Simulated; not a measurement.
# TaN: response to strain, part 2 of 2

Aim: deform TaN (equal xy, yz and zx engineering shear strains of +2 %) and compute stress, forces and field gradients with LAPW, PAW and all-electron datasets made for the crystal.

DFT PBEsol; a database cell (COD). «Crystal datasets» are all-electron PAW datasets made for this crystal. Earlier steps stand in the parts before.

### Step 5. Datasets made for this crystal

File input.yaml:

```yaml
crystal:
  lattice:
    - [3.0480019786, 0.0304800198, 0.0304800198]
    - [-1.4976045179, 2.6244071343, 0.0111564616]
    - [0.04918, 0.04918, 4.918]
  atoms:
    - { symbol: Ta, position: [0.0, 0.0, 0.0] }
    - { symbol: Ta, position: [0.0, 0.0, 0.5] }
    - { symbol: "N", position: [0.3333333333, 0.6666666667, 0.25] }
    - { symbol: "N", position: [0.6666666667, 0.3333333333, 0.75] }
kpoints:
  mp_grid: { grid: [11, 11, 6] }
scf:
  occupations: { method: fermi_dirac, width: 0.01 }
hamiltonian:
  xc: pbesol
  pseudopotentials: { kind: all_electron, datasets: crystal }
output:
  forces: true
  stress: true
  eigenvalues: true
  efg: { contact_densities: true }
```

Started as:

```bash
dft run input.yaml --threads 1 --pin off --max-ram 4096MiB --backend cpu --events-out ev --progress --plain --runs-dir out
```

What it wrote:

```text
hamiltonian.pseudopotentials.datasets: crystal makes datasets for this crystal and solves the spheres of its atoms anew in each pass: cutoff 500.0 eV, the density's 2000.0 eV; for an error of 0.50 meV an atom under PBE, 2.0 meV for the cell; an energy difference from a run of another recipe may be off by several times the error for the cell, under r2SCAN by more, where some 0.1 meV an atom stays at smaller errors; N in spheres of 0.894 Å, 5 of its electrons in bands; Ta in spheres of 1.228 Å, 27 of its electrons in bands
band count auto-derived: 43 (N_el = 64.0; filled up to band 32; 39 by the electrons, moments and atoms)
Ta: output.efg is read without spin–orbit coupling, which moves field gradients at and beside such atoms by some per cent and up to a factor of two; PAW files take it under magnetization.noncollinear and magnetization.spin_orbit
Engine: dft
Pseudopotentials: kind: all_electron
Pseudopotential: Ta, paw, valence charge 27, recommended cutoff 500 eV (normal), Koelling and Harmon's equation, gaussian nucleus
Pseudopotential: N, paw, valence charge 5, recommended cutoff 500 eV (normal), Koelling and Harmon's equation, gaussian nucleus
Functional definition: PBEsol
  exchange = pbesol_x
  correlation = pbesol_c
Crystal: 4 atoms, lattice volume = 39.557 Å³
Basis set: ecut = 500 eV, 1017 PW (Γ), exchange–correlation on 48×48×72 points (8 copies of the dense FFT grid, shifted against one another)
Bands: 43, of which v1, the nominal top of the filled ones, is band 32 counted from 1 (31 counted from 0)
Symmetry: 2 space group operations
Space group: P-1 (ITA 2), of the structure as read, at distance tolerance 3.4e-5 Å
k-points: 364 of 726
Non-local potential: Ta, projectors of the file, l = 0: 2, l = 1: 2, l = 2: 1, l = 3: 2
Non-local potential: N, projectors of the file, l = 0: 1, l = 1: 1
PAW form: soft (Blöchl's): semilocal exchange-correlation on the pseudo side does not see the compensation charge
PAW one-centre angular grid: Ta, 590 points (default); XC on its mesh's 1785 points in the sphere
PAW one-centre angular grid: N, 110 points (default); XC on its mesh's 1919 points in the sphere
Initial density: superposition of atomic densities (neutral atoms: chi_scale 0, normalization atom)
Initial wavefunctions: pseudopotential atomic-orbital guess
Functional: x = pbesol(κ = 0.804, μ = 0.12345679012345678), c = pbesol(β = 0.046)
iter 1 solved again at ethr=2.75e-2 eV; its pass at ethr=1.00e-1 eV (dr2=1.76e1 eV) is discarded
SCF iter   1: F=—  HF=-851862.605980 eV  |F-HF|=—  |Δ(HF+E_count)|=         —  Δρ=1.93e-1  dr2=1.72e1  ethr=2.75e-2  ⟨swp⟩=2.0  Hψ=74913  notcnv=0
preconditioner: auto → Kerker (q_TF=auto, 2.956 Å⁻¹)  [metal: Δε(μ)=0.002 eV  Ē_g=24.164 eV  σ=0.010 eV  W_gap=0.05  n_scr=22 (ndim 8)  ℏωp=45.7 eV  f_vac=0.000  D(μ)=3.09/eV (n_scr^D=34)]
SCF iter   2: F=—  HF=-851858.678017 eV  |F-HF|=—  |Δ(HF+E_count)|=    3.93e0  Δρ=6.92e-2  dr2=2.26e0  ethr=2.69e-2  ⟨swp⟩=3.0  Hψ=32871  notcnv=0  defer=1
iter 3 solved again at ethr=3.28e-4 eV; its pass at ethr=3.53e-3 eV (dr2=2.10e-1 eV) is discarded
SCF iter   3: F=—  HF=-851858.028721 eV  |F-HF|=—  |Δ(HF+E_count)|=   6.49e-1  Δρ=3.23e-2  dr2=2.10e-1  ethr=3.28e-4  ⟨swp⟩=2.2  Hψ=67716  notcnv=0  defer=32
SCF iter   4: F=—  HF=-851858.016206 eV  |F-HF|=—  |Δ(HF+E_count)|=   1.25e-2  Δρ=1.47e-2  dr2=3.66e-2  ethr=3.28e-4  ⟨swp⟩=3.2  Hψ=37406  notcnv=0  defer=39
SCF iter   5: F=—  HF=-851858.017864 eV  |F-HF|=—  |Δ(HF+E_count)|=   1.66e-3  Δρ=3.20e-3  dr2=2.70e-3  ethr=5.73e-5  ⟨swp⟩=3.2  Hψ=37463  notcnv=0  defer=42
SCF iter   6: F=—  HF=-851858.017766 eV  |F-HF|=—  |Δ(HF+E_count)|=   9.83e-5  Δρ=1.04e-3  dr2=3.21e-4  ethr=4.22e-6  ⟨swp⟩=3.5  Hψ=38031  notcnv=0  defer=67
SCF iter   7: F=—  HF=-851858.017718 eV  |F-HF|=—  |Δ(HF+E_count)|=   4.77e-5  Δρ=3.40e-4  dr2=4.37e-5  ethr=5.01e-7  ⟨swp⟩=3.1  Hψ=33492  notcnv=0  defer=33
SCF iter   8: F=—  HF=-851858.017662 eV  |F-HF|=—  |Δ(HF+E_count)|=   5.62e-5  Δρ=9.52e-5  dr2=4.44e-6  ethr=6.83e-8  ⟨swp⟩=2.3  Hψ=27530  notcnv=0  defer=15
SCF iter   9: F=—  HF=-851858.017660 eV  |F-HF|=—  |Δ(HF+E_count)|=   1.85e-6  Δρ=4.21e-5  dr2=8.83e-7  ethr=6.93e-9  ⟨swp⟩=3.0  Hψ=34311  notcnv=0  defer=12
SCF iter  10: F=—  HF=-851858.017660 eV  |F-HF|=—  |Δ(HF+E_count)|=   7.26e-7  Δρ=1.81e-5  dr2=1.08e-7  ethr=1.38e-9  ⟨swp⟩=3.0  Hψ=32354  notcnv=0  defer=10
SCF iter  11: F=-851858.017660 eV  HF=-851858.017660 eV  |F-HF|=7.33e-9  |Δ(HF+E_count)|=   1.12e-8  Δρ=7.18e-6  dr2=2.35e-8  ethr=1.69e-10  ⟨swp⟩=2.3  Hψ=27535  notcnv=0  defer=5
SCF 1 converged in 11 iterations: F = -851858.017659 eV  dr2 = 2.35e-8
  Residual-converged pass: ⟨swp⟩=2.6  Hψ=27433  notcnv=0  max |occ|·‖R‖ = 6.6e-6 eV (tolerance 6.7e-6 eV)  dr2=2.34e-8  dr2_onsite=1.34e-8  max |Δocc| = 7.0e-10
SCF converged after 11 iterations
Free energy (F): -851858.017659 eV
Harris-Foulkes:  -851858.017659 eV  (|F-HF|=7.33e-9)
Internal energy: -851858.017232 eV  (E = F + TS)
E sigma→0 (E₀):  -851858.017446 eV
Entropy (-TS):   -0.000427 eV (-0.107 meV/atom)
Past the cutoff: the bands carry plane waves up to 1.75 times it, of which those up to 1.5 times it add -0.000311 eV an atom, each by itself; the spheres take 0.000184 eV an atom off the energy for waves past 1.75 times it
By the cutoff:   a pressure is off by up to 0.008 GPa (1.2 times the spheres' own share and the shells' term, over an atom's volume, and 0.004 GPa: a bound that held against runs at twice the plane waves)
Past the cutoffs: a stress includes 0.0019 GPa for waves and charges beyond them, in addition to the slope of what the spheres take
In the spheres:  the bands' charges fall short by 1.6e-6 e at most (sound up to 1e-3)
Fermi energy:    28.443134 eV
--- Per-component energies (eV) ---
  The terms above E_closure are by the made datasets' own strengths, without shells solved beside the bands.
--- Forces (eV/Å), atoms counted from 1 ---
  atom   1  Ta     0.00000000     0.00000000     0.00000000
  atom   2  Ta     0.00000000     0.00000000     0.00000000
  atom   3  N      0.32539197    -0.00253052    -0.02642123
  atom   4  N     -0.32539197     0.00253052     0.02642123
  max |Σ_I F_I| component: 0.00e0 eV/Å
--- Stress (GPa, compression-positive) ---
       21.472629      -3.511263      -4.855289
       -3.511263      21.268426      -4.858065
       -4.855289      -4.858065     102.141929
  P = ⅓ Tr σ = 48.2943 GPa (482.943 kbar)
--- PAW observables at the nuclei: V_zz in 10²¹ V/m², potentials from the cell's mean, atoms counted from 1 ---
  atom   1  Ta V_zz =   -19.399911   η = 0.3949   by run symmetry: allowed
            electrostatic potential = -14501.169346 V   contact ρ = 8140168.648915 e/Å³
  atom   2  Ta V_zz =   -20.816894   η = 0.6850   by run symmetry: allowed
            electrostatic potential = -14501.166917 V   contact ρ = 8140168.697777 e/Å³
  atom   3  N  V_zz =    +0.870161   η = 0.1276   by run symmetry: allowed
            electrostatic potential = -530.932186 V   contact ρ = 1404.000197 e/Å³
  atom   4  N  V_zz =    +0.870161   η = 0.1276   by run symmetry: allowed
            electrostatic potential = -530.932186 V   contact ρ = 1404.000197 e/Å³
--- Band table (eV; the first three rows and the last of 364) ---
  k-point 0: bands = ["-40.4198", "-40.1148", "-8.7118", "-6.8503", "-6.8211", "-6.4721", "-6.4419", "-5.6662", "7.8954", "8.0065", "8.0098", "8.0129", "8.0312", "8.0434", "8.0444", "8.0811", "8.0823", "8.0877", "8.0931", "8.1663", "8.1678", "8.1879", "9.5368", "13.0697", "18.3054", "20.4919", "20.6299", "23.1721", "24.7629", "24.9252", "24.9369", "26.4611", "26.6784", "27.6098", "27.9847", "31.2780", "32.7367", "33.4400", "33.4874"]
  k-point 1: bands = ["-40.3999", "-40.1358", "-8.5357", "-6.8259", "-6.7965", "-6.4981", "-6.4680", "-5.9070", "7.9063", "8.0073", "8.0122", "8.0153", "8.0351", "8.0499", "8.0508", "8.0768", "8.0777", "8.0878", "8.0928", "8.1565", "8.1579", "8.1697", "9.7433", "12.7287", "18.7477", "20.6711", "20.8114", "23.1391", "24.1646", "24.3089", "25.0157", "26.6977", "26.9140", "28.2550", "28.5953", "31.7055", "32.5295", "32.8639", "32.9046"]
  k-point 2: bands = ["-40.3452", "-40.1926", "-8.0386", "-6.7597", "-6.7291", "-6.5688", "-6.5394", "-6.5285", "7.9350", "7.9929", "8.0270", "8.0296", "8.0488", "8.0642", "8.0651", "8.0692", "8.0697", "8.0880", "8.0923", "8.1250", "8.1311", "8.1320", "10.3012", "11.9549", "19.8109", "21.1917", "21.3379", "22.3721", "23.0543", "23.2061", "26.2459", "27.3729", "27.5868", "28.9435", "29.2192", "31.0090", "32.0152", "32.3016", "32.9259"]
  k-point 363: bands = ["-40.3512", "-40.0915", "-8.3278", "-7.6278", "-7.1410", "-7.0168", "-6.6472", "-5.8119", "7.9534", "8.0056", "8.0243", "8.0347", "8.0462", "8.0500", "8.0571", "8.0597", "8.0664", "8.0707", "8.0899", "8.1364", "8.1539", "8.1862", "11.0070", "12.5413", "18.8036", "20.4254", "20.6420", "22.2876", "22.7798", "23.2853", "24.8213", "28.4667", "29.4915", "30.7368", "31.8534", "32.8172", "33.1818", "34.1693", "34.7537"]
```

It took 4.5 min on 1 thread of AMD EPYC 7R43 (Zen 3), shared host; peak memory 2.4 GiB.

Read from it: pressure 48.29 GPa; no gap; largest force 0.326 eV/Å; Vzz Ta1 -19.40 (η = 0.39), Ta2 -20.82 (η = 0.68), N3 0.87 (η = 0.13) (10²¹ V/m²).

### Step 6. Stress and forces compared

Stress (GPa, compression positive):

```tsv
method	xx	yy	zz	yz	xz	xy
LAPW	21.47	21.27	102.14	-4.86	-4.86	-3.51
PAW	21.95	21.74	103.02	-4.91	-4.90	-3.54
crystal datasets	21.47	21.27	102.14	-4.86	-4.86	-3.51
```

Forces (eV/Å):

```tsv
atom	LAPW x	LAPW y	LAPW z	PAW x	PAW y	PAW z	crystal datasets x	crystal datasets y	crystal datasets z
Ta1	0.000	0.000	0.000	0.000	0.000	0.000	0.000	0.000	0.000
Ta2	0.000	0.000	0.000	0.000	0.000	0.000	0.000	0.000	0.000
N3	0.325	-0.003	-0.026	0.330	-0.002	-0.027	0.325	-0.003	-0.026
N4	-0.325	0.003	0.026	-0.330	0.002	0.027	-0.325	0.003	0.026
```

| method | pressure (GPa) | largest force (eV/Å) | Vzz Ta1 (10²¹ V/m²) | Vzz Ta2 (10²¹ V/m²) | Vzz N3 (10²¹ V/m²) | SCF cycles, by the record's count |
| --- | --- | --- | --- | --- | --- | --- |
| LAPW | 48.29 | 0.326 | – | – | – | 11 |
| PAW | 48.90 | 0.331 | -19.94 | -21.51 | 0.88 | 6 |
| crystal datasets | 48.29 | 0.326 | -19.40 | -20.82 | 0.87 | 11 |

### Step 7. Summary of results

The summary covers parts 1 to 2.

| quantity | value |
| --- | --- |
| pressure | LAPW 48.29, PAW 48.90, crystal datasets 48.29 GPa |
| largest shear or deviatoric stress (LAPW) | 53.85 GPa |

In words: The largest part of the stress beyond the pressure is 53.85 GPa in size, in the zz component; the atoms are carried along and not relaxed. No run of the undeformed cell stands beside it, so pressure and stress hold what the given cell had before the change, as far as its symmetry allows. PAW: stress within 0.88 GPa of LAPW, forces within 5 meV/Å. Crystal datasets: stress within 0.01 GPa of LAPW, forces within 1 meV/Å. Spin-orbit coupling is left out, though the cell holds Ta; in elements this heavy it can shift bands and gaps by tenths of an eV.
